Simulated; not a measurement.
# Cd2S: single points about a listed cell

A set of self-consistent runs on Cd2S under further strains and shifts, swapped elements, distortions that keep the symmetry, to map its energy surface near the listed cell.

Method: DFT PBEsol, scalar-relativistic, plane waves, PAW.

## 1. The starting structure

Symmetry: P3m1, No. 156, trigonal system. The conventional cell has a = 3.963 Å, b = 3.963 Å, c = 5.809 Å, α = 90.00°, β = 90.00°, γ = 120.00°. Cd (site symmetry 3m) is surrounded by 3 S at 2.60 Å. Around Cd (site symmetry 3m) lie 1 S at 2.52 Å. S (site symmetry 3m) has 4 Cd at 2.52 to 2.60 Å as nearest neighbours.

As a file:

```
CELL_PARAMETERS angstrom
3.96267 0.00000 0.00000
-1.98134 3.43177 0.00000
0.00000 0.00000 5.80919
ATOMIC_POSITIONS crystal
Cd 0.66667 0.33333 0.57874
Cd 0.33333 0.66667 0.93272
S 0.33333 0.66667 0.36571
```

The structure comes from the Materials Project (structure only).

## 2. A distortion that keeps the symmetry

What differs from the listed cell: strain xx, yy, zz, yz, xz, xy = +4.9, +4.9, -4.1, +0.0, +0.0, +0.0 %; atoms moved by 0.03 Å root mean square, at most 0.04 Å.

Contents of input.yaml:

```yaml
crystal:
  lattice:
    - [4.1567220013, 0.0, 0.0]
    - [-2.0783610006, 3.5998268496, 0.0]
    - [0.0, 0.0, 5.5708408522]
  atoms:
    - { symbol: Cd, position: [0.66666667, 0.33333333, 0.5859239235] }
    - { symbol: Cd, position: [0.33333333, 0.66666667, 0.930237631] }
    - { symbol: S, position: [0.33333333, 0.66666667, 0.3609954455] }
basis:
  ecutwfc: 420
kpoints:
  mp_grid: { grid: [12, 12, 6] }
hamiltonian:
  xc: pbesol
scf:
  occupations: { method: gaussian, width: 0.05 }
output:
  forces: true
  stress: true
  eigenvalues: true
  populations: true
```

The log of the run, cut to the lines that bear on the results:

```text
Warning: RAYON_NUM_THREADS=1 ignored (pool sized by the plan → 1); use --threads N
[...]
Pseudopotentials: kind: paw
Pseudopotential: Cd, paw, valence charge 20, recommended cutoff 420 eV (normal), Cd.paw
Pseudopotential: S, paw, valence charge 6, recommended cutoff 420 eV (normal), S.paw
Functional definition: PBEsol
[...]
Crystal: 3 atoms, lattice volume = 83.359 Å³
Basis set: ecut = 420 eV, 1621 PW (Γ), exchange–correlation on 60×60×80 points (8 copies of the dense FFT grid, shifted against one another)
Bands: 28, of which v1, the nominal top of the filled ones, is band 23 counted from 1 (22 counted from 0)
Symmetry: 6 space group operations
Space group: P3m1 (ITA 156), of the structure as read, at distance tolerance 4.4e-5 Å
k-points: 100 of 864 (time reversal used)
[...]
SCF iter   1: F=—  HF=-17253.370259 eV  |F-HF|=—  |Δ(HF+E_count)|=         —  Δρ=5.27e-3  dr2=2.81e-2  ethr=1.77e-3  ⟨swp⟩=6.2  Hψ=11581  notcnv=0
[...]
SCF iter   7: F=-17253.363362 eV  HF=-17253.363362 eV  |F-HF|=1.41e-8  |Δ(HF+E_count)|=   3.56e-7  Δρ=3.93e-6  dr2=1.72e-8  ethr=2.17e-10  ⟨swp⟩=8.4  Hψ=12002  notcnv=0
[...]
SCF converged after 7 iterations
Free energy (F): -17253.363362 eV
[...]
E sigma→0 (E₀):  -17253.363359 eV
Entropy (-TS):   -0.000007 eV (-0.002 meV/atom)
Fermi energy:    7.567370 eV
[...]
--- Forces (eV/Å), atoms counted from 1 ---
  atom   1  Cd    -0.00000000     0.00000000    -0.33034162
  atom   2  Cd    -0.00000000     0.00000000    -0.56626773
  atom   3  S      0.00000000     0.00000000     0.89663287
[...]
--- Stress (GPa, compression-positive) ---
       -4.864187      -0.000000      -0.000000
       -0.000000      -4.864187      -0.000000
       -0.000000      -0.000000      -0.602716
  P = ⅓ Tr σ = -3.4437 GPa (-34.437 kbar)
--- Band table (eV; the first three rows and the last of 100) ---
[...]
--- Löwdin populations: 3 sites ---
  site symbol       q [e]
     0     Cd     19.1386
     1     Cd     19.2394
     2      S      7.0701
  spilling = 0.011998 (of n_electrons = 46.000000)
```

Run time: 31 s. Hardware: 1 thread of an Arm CPU, shared host; peak memory 0.46 GiB.

By site:

| atom | Löwdin electrons |
| --- | --- |
| Cd1 | 19.14 |
| Cd2 | 19.24 |
| S3 | 7.07 |

The Löwdin counts miss 0.55 of the 46 electrons, which the atomic orbitals do not span, so they are no charges.

## 3. A distortion that keeps the symmetry

Against the listed cell: strain xx, yy, zz, yz, xz, xy = -2.8, -2.8, -4.3, +0.0, +0.0, +0.0 %; atoms moved by 0.03 Å root mean square, at most 0.04 Å.

Contents of input.yaml:

```yaml
crystal:
  lattice:
    - [3.851002007, 0.0, 0.0]
    - [-1.9255010035, 3.3350655682, 0.0]
    - [0.0, 0.0, 5.5583510894]
  atoms:
    - { symbol: Cd, position: [0.66666667, 0.33333333, 0.575694722] }
    - { symbol: Cd, position: [0.33333333, 0.66666667, 0.9399879155] }
    - { symbol: S, position: [0.33333333, 0.66666667, 0.3614743626] }
basis:
  ecutwfc: 420
kpoints:
  mp_grid: { grid: [12, 12, 6] }
hamiltonian:
  xc: pbesol
scf:
  occupations: { method: gaussian, width: 0.05 }
output:
  forces: true
  stress: true
  eigenvalues: true
```

The log of the run, cut to the lines that bear on the results:

```text
Warning: RAYON_NUM_THREADS=1 ignored (pool sized by the plan → 1); use --threads N
[...]
[... 4 set-up lines as earlier in the session ...]
[...]
Crystal: 3 atoms, lattice volume = 71.388 Å³
Basis set: ecut = 420 eV, 1411 PW (Γ), exchange–correlation on 54×54×80 points (8 copies of the dense FFT grid, shifted against one another)
Bands: 28, of which v1, the nominal top of the filled ones, is band 23 counted from 1 (22 counted from 0)
[... 1 set-up line as earlier in the session ...]
Space group: P3m1 (ITA 156), of the structure as read, at distance tolerance 4.1e-5 Å
k-points: 100 of 864 (time reversal used)
[...]
SCF iter   1: F=—  HF=-17253.524231 eV  |F-HF|=—  |Δ(HF+E_count)|=         —  Δρ=5.74e-3  dr2=3.01e-2  ethr=1.77e-3  ⟨swp⟩=6.0  Hψ=11491  notcnv=0
[...]
SCF iter   7: F=-17253.516063 eV  HF=-17253.516063 eV  |F-HF|=1.32e-9  |Δ(HF+E_count)|=   1.46e-7  Δρ=4.26e-6  dr2=1.37e-8  ethr=2.17e-10  ⟨swp⟩=8.2  Hψ=11976  notcnv=0
[...]
SCF converged after 7 iterations
Free energy (F): -17253.516063 eV
[...]
E sigma→0 (E₀):  -17253.515974 eV
Entropy (-TS):   -0.000180 eV (-0.060 meV/atom)
Fermi energy:    9.668330 eV
[...]
--- Forces (eV/Å), atoms counted from 1 ---
  atom   1  Cd    -0.00000000    -0.00000000     0.39439394
  atom   2  Cd     0.00000000    -0.00000000    -1.01034542
  atom   3  S     -0.00000000     0.00000000     0.61597547
[...]
--- Stress (GPa, compression-positive) ---
        0.717716      -0.000000      -0.000000
       -0.000000       0.717716       0.000000
       -0.000000       0.000000       6.499263
  P = ⅓ Tr σ = 2.6449 GPa (26.449 kbar)
--- Band table (eV; the first three rows and the last of 100) ---
[... band rows left out ...]
[...]
```

Run time: 19 s. Hardware: 1 thread of an Arm CPU, shared host; peak memory 0.44 GiB.

## 4. A distortion of lower symmetry

Against the listed cell: strain xx, yy, zz, yz, xz, xy = -0.6, -0.7, +0.3, +1.0, -0.8, +0.1 %; atoms moved by 0.25 Å root mean square, at most 0.30 Å.

Contents of input.yaml:

```yaml
crystal:
  lattice:
    - [3.9387355219, 0.0039230433, -0.0321768808]
    - [-1.9659703058, 3.4060978567, 0.0504061697]
    - [-0.047170639, 0.05809192, 5.825864381]
  atoms:
    - { symbol: Cd, position: [0.7398626695, 0.339668248, 0.5586943472] }
    - { symbol: Cd, position: [0.2926328201, 0.6577470822, 0.915485688] }
    - { symbol: S, position: [0.3008378405, 0.6692513398, 0.4029769648] }
basis:
  ecutwfc: 420
kpoints:
  mp_grid: { grid: [12, 12, 6] }
hamiltonian:
  xc: pbesol
scf:
  occupations: { method: gaussian, width: 0.05 }
output:
  forces: true
  stress: true
  eigenvalues: true
  populations: true
```

The log of the run, cut to the lines that bear on the results:

```text
Warning: RAYON_NUM_THREADS=1 ignored (pool sized by the plan → 1); use --threads N
[...]
[... 4 set-up lines as earlier in the session ...]
[...]
Crystal: 3 atoms, lattice volume = 78.190 Å³
Basis set: ecut = 420 eV, 1545 PW (Γ), exchange–correlation on 54×54×80 points (8 copies of the dense FFT grid, shifted against one another)
Bands: 28, of which v1, the nominal top of the filled ones, is band 23 counted from 1 (22 counted from 0)
Symmetry: 1 space group operations
Space group: P1 (ITA 1), of the structure as read, at distance tolerance 4.3e-5 Å
k-points: 436 of 864 (time reversal used)
[...]
SCF iter   1: F=—  HF=-17252.581656 eV  |F-HF|=—  |Δ(HF+E_count)|=         —  Δρ=5.68e-3  dr2=3.09e-2  ethr=1.77e-3  ⟨swp⟩=6.3  Hψ=51119  notcnv=0
[...]
SCF iter   7: F=-17252.573372 eV  HF=-17252.573372 eV  |F-HF|=2.60e-9  |Δ(HF+E_count)|=   5.70e-8  Δρ=4.69e-6  dr2=1.97e-8  ethr=2.17e-10  ⟨swp⟩=8.0  Hψ=51661  notcnv=0
[...]
SCF converged after 7 iterations
Free energy (F): -17252.573372 eV
[...]
E sigma→0 (E₀):  -17252.572906 eV
Entropy (-TS):   -0.000931 eV (-0.310 meV/atom)
Fermi energy:    8.477762 eV
[...]
--- Forces (eV/Å), atoms counted from 1 ---
  atom   1  Cd    -3.88704594    -2.29356495     1.89251308
  atom   2  Cd     0.15546632     0.15179328     0.86126555
  atom   3  S      3.73155944     2.14176267    -2.75380593
[...]
--- Stress (GPa, compression-positive) ---
        8.430616       8.944031      -5.877259
        8.944030       4.351960      -3.645836
       -5.877258      -3.645835       1.601642
  P = ⅓ Tr σ = 4.7947 GPa (47.947 kbar)
--- Band table (eV; the first three rows and the last of 436) ---
[... band rows left out ...]
[...]
--- Löwdin populations: 3 sites ---
  site symbol       q [e]
     0     Cd     18.9269
     1     Cd     19.3904
     2      S      7.0603
  spilling = 0.013532 (of n_electrons = 46.000000)
```

Wall time 1.9 min (1 thread of an Arm CPU, shared host); peak memory 0.93 GiB.

By site:

| atom | Löwdin electrons |
| --- | --- |
| Cd1 | 18.93 |
| Cd2 | 19.39 |
| S3 | 7.06 |

The Löwdin counts miss 0.62 of the 46 electrons, which the atomic orbitals do not span, so they are no charges.

Sizes of the forces (eV/Å): Cd1 4.89, Cd2 0.89, S3 5.11.

## 5. A distortion that keeps the symmetry

Against the listed cell: strain xx, yy, zz, yz, xz, xy = +1.9, +1.9, +7.9, +0.0, +0.0, +0.0 %; atoms moved by 0.15 Å root mean square, at most 0.20 Å.

Contents of input.yaml:

```yaml
crystal:
  lattice:
    - [4.0360586983, 0.0, 0.0]
    - [-2.0180293492, 3.495329364, 0.0]
    - [0.0, 0.0, 6.2653297558]
  atoms:
    - { symbol: Cd, position: [0.66666667, 0.33333333, 0.5527585898] }
    - { symbol: Cd, position: [0.33333333, 0.66666667, 0.9679316989] }
    - { symbol: S, position: [0.33333333, 0.66666667, 0.3564667114] }
basis:
  ecutwfc: 420
kpoints:
  mp_grid: { grid: [12, 12, 6] }
hamiltonian:
  xc: pbesol
scf:
  occupations: { method: gaussian, width: 0.05 }
output:
  forces: true
  stress: true
  eigenvalues: true
```

The log of the run, cut to the lines that bear on the results:

```text
Warning: RAYON_NUM_THREADS=1 ignored (pool sized by the plan → 1); use --threads N
[...]
[... 4 set-up lines as earlier in the session ...]
[...]
Crystal: 3 atoms, lattice volume = 88.387 Å³
Basis set: ecut = 420 eV, 1725 PW (Γ), exchange–correlation on 54×54×90 points (8 copies of the dense FFT grid, shifted against one another)
Bands: 28, of which v1, the nominal top of the filled ones, is band 23 counted from 1 (22 counted from 0)
[... 1 set-up line as earlier in the session ...]
Space group: P3m1 (ITA 156), of the structure as read, at distance tolerance 4.5e-5 Å
k-points: 100 of 864 (time reversal used)
[...]
SCF iter   1: F=—  HF=-17253.164030 eV  |F-HF|=—  |Δ(HF+E_count)|=         —  Δρ=5.09e-3  dr2=3.32e-2  ethr=1.77e-3  ⟨swp⟩=5.9  Hψ=11478  notcnv=0
[...]
SCF iter   8: F=-17253.155209 eV  HF=-17253.155209 eV  |F-HF|=5.29e-9  |Δ(HF+E_count)|=   2.08e-8  Δρ=3.09e-6  dr2=8.42e-9  ethr=2.17e-10  ⟨swp⟩=4.0  Hψ=9196  notcnv=0
[...]
SCF converged after 8 iterations
Free energy (F): -17253.155209 eV
[...]
E sigma→0 (E₀):  -17253.155158 eV
Entropy (-TS):   -0.000102 eV (-0.034 meV/atom)
Fermi energy:    6.988118 eV
[...]
--- Forces (eV/Å), atoms counted from 1 ---
  atom   1  Cd     0.00000000     0.00000000     0.04207371
  atom   2  Cd    -0.00000000     0.00000000    -0.90414006
  atom   3  S      0.00000000    -0.00000000     0.86206877
[...]
--- Stress (GPa, compression-positive) ---
       -4.192482       0.000000      -0.000000
        0.000000      -4.192482       0.000000
       -0.000000       0.000000      -4.758625
  P = ⅓ Tr σ = -4.3812 GPa (-43.812 kbar)
--- Band table (eV; the first three rows and the last of 100) ---
[...]
```

Run time: 27 s. Hardware: 1 thread of an Arm CPU, shared host; peak memory 0.48 GiB.

## 6. One element swapped, cell strained: Cd → Zn, first probe

Against the listed cell: Zn takes all sites of Cd, and lengths are scaled by 0.933 as a first guess of the size; strain xx, yy, zz, yz, xz, xy = -0.6, -0.6, -0.6, +0.0, +0.0, +0.0 %.

Contents of input.yaml:

```yaml
crystal:
  lattice:
    - [3.6746662148, 0.0, 0.0]
    - [-1.8373331074, 3.1823542925, 0.0]
    - [0.0, 0.0, 5.3869843599]
  atoms:
    - { symbol: Zn, position: [0.66666667, 0.33333333, 0.578735] }
    - { symbol: Zn, position: [0.33333333, 0.66666667, 0.932717] }
    - { symbol: S, position: [0.33333333, 0.66666667, 0.365705] }
basis:
  ecutwfc: 420
kpoints:
  mp_grid: { grid: [6, 6, 4] }
hamiltonian:
  xc: pbesol
scf:
  occupations: { method: gaussian, width: 0.1 }
output:
  forces: true
  stress: true
  eigenvalues: true
```

The log of the run, cut to the lines that bear on the results:

```text
[...]
SCF converged after 8 iterations
Free energy (F): -7447.105578 eV
[...]
E sigma→0 (E₀):  -7447.104979 eV
Entropy (-TS):   -0.001198 eV (-0.399 meV/atom)
Fermi energy:    5.943003 eV
[...]
--- Forces (eV/Å), atoms counted from 1 ---
  atom   1  Zn     0.00000000     0.00000000    -0.25363141
  atom   2  Zn     0.00000000     0.00000000    -0.03870284
  atom   3  S      0.00000000    -0.00000000     0.29233708
[...]
--- Stress (GPa, compression-positive) ---
       -4.908577       0.000000      -0.000000
       -0.000000      -4.908577      -0.000000
       -0.000000      -0.000000      -7.715150
  P = ⅓ Tr σ = -5.8441 GPa (-58.441 kbar)
--- Band table (eV; the first three rows and the last of 24) ---
  k-point 0: bands = ["-7.4496", "-0.9740", "-0.9517", "-0.9517", "-0.9322", "-0.9322", "-0.9014", "-0.7415", "-0.7415", "-0.4692", "-0.4692", "1.0190", "1.6318", "5.1808", "5.1808", "9.4988", "11.7961", "12.6060", "12.6060"]
[...]
```

Wall time 3.9 s (1 thread of an Arm CPU, shared host); peak memory 0.32 GiB.

## 7. Substitution of an element, cell strained: Cd → Zn

input.yaml: that of step 6 with these lines changed.

```diff
@@ -12,3 +12,3 @@
 kpoints:
-  mp_grid: { grid: [6, 6, 4] }
+  mp_grid: { grid: [12, 12, 8] }
 hamiltonian:
@@ -16,3 +16,3 @@
 scf:
-  occupations: { method: gaussian, width: 0.1 }
+  occupations: { method: gaussian, width: 0.01 }
 output:
```

The log of the run, cut to the lines that bear on the results:

```text
Warning: RAYON_NUM_THREADS=1 ignored (pool sized by the plan → 1); use --threads N
[...]
[... 1 set-up line as earlier in the session ...]
Pseudopotential: Zn, paw, valence charge 12, recommended cutoff 420 eV (normal), Zn.paw
[... 2 set-up lines as earlier in the session ...]
[...]
Crystal: 3 atoms, lattice volume = 62.996 Å³
Basis set: ecut = 420 eV, 1207 PW (Γ), exchange–correlation on 50×50×80 points (8 copies of the dense FFT grid, shifted against one another)
Bands: 19, of which v1, the nominal top of the filled ones, is band 15 counted from 1 (14 counted from 0)
[... 1 set-up line as earlier in the session ...]
Space group: P3m1 (ITA 156), of the structure as read, at distance tolerance 4.0e-5 Å
k-points: 131 of 1152 (time reversal used)
[...]
SCF iter   1: F=—  HF=-7447.132082 eV  |F-HF|=—  |Δ(HF+E_count)|=         —  Δρ=5.32e-3  dr2=2.62e-2  ethr=1.77e-3  ⟨swp⟩=6.0  Hψ=12321  notcnv=0
[...]
SCF iter   8: F=-7447.124914 eV  HF=-7447.124914 eV  |F-HF|=1.22e-8  |Δ(HF+E_count)|=   2.13e-7  Δρ=9.41e-6  dr2=4.53e-8  ethr=3.33e-10  ⟨swp⟩=5.9  Hψ=11451  notcnv=0
[...]
SCF converged after 8 iterations
Free energy (F): -7447.124914 eV
[...]
E sigma→0 (E₀):  -7447.124914 eV
Fermi energy:    5.934027 eV
[...]
--- Forces (eV/Å), atoms counted from 1 ---
  atom   1  Zn     0.00000000     0.00000000    -0.26747710
  atom   2  Zn     0.00000000     0.00000000    -0.04236659
  atom   3  S      0.00000000    -0.00000000     0.30985261
[...]
--- Stress (GPa, compression-positive) ---
       -4.817557       0.000000      -0.000000
       -0.000000      -4.817557      -0.000000
       -0.000000      -0.000000      -7.584808
  P = ⅓ Tr σ = -5.7400 GPa (-57.400 kbar)
--- Band table (eV; the first three rows and the last of 131) ---
  k-point 0: bands = ["-7.4540", "-0.9614", "-0.9469", "-0.9469", "-0.9264", "-0.9264", "-0.9036", "-0.7292", "-0.7292", "-0.4672", "-0.4672", "1.0199", "1.6344", "5.1752", "5.1752", "9.4958", "11.7942", "12.6022", "12.6022"]
[...]
```

It took 22 s on 1 thread of an Arm CPU, shared host; peak memory 0.43 GiB.

## 8. Results

```
step                                                case  energy (meV/atom)  pressure (GPa)  largest force (eV/Å)  gap on the mesh (eV)
   2                a distortion that keeps the symmetry               +0.0            -3.4                  0.90                  0.21
   3                a distortion that keeps the symmetry              -50.9             2.6                  1.01                  0.00
   4                      a distortion of lower symmetry             +263.5             4.8                  5.11                  0.00
   5                a distortion that keeps the symmetry              +69.4            -4.4                  0.90                  0.00
   7  substitution of an element, cell strained: Cd → Zn                n/a            -5.7                  0.31                  0.20
```

Energies are counted from step 2, with the smearing taken to zero. Other atoms or functionals have another zero of energy (n/a). A gap of 0.00 means none on the mesh at this level.

**Reading.** Among the distorted cells of the listed formula and level the largest force, 5.11 eV/Å, acts on S3 in step 4. Among the distorted cells of the listed formula and level the gap runs from none (metal) to 0.21 eV. Spin polarisation is off in the runs that give these values; a magnetic solution could lie lower.

Counted by bands, a gap of 0.04 eV stays open on the mesh in one run that reads as metallic: the smearing reaches across it.
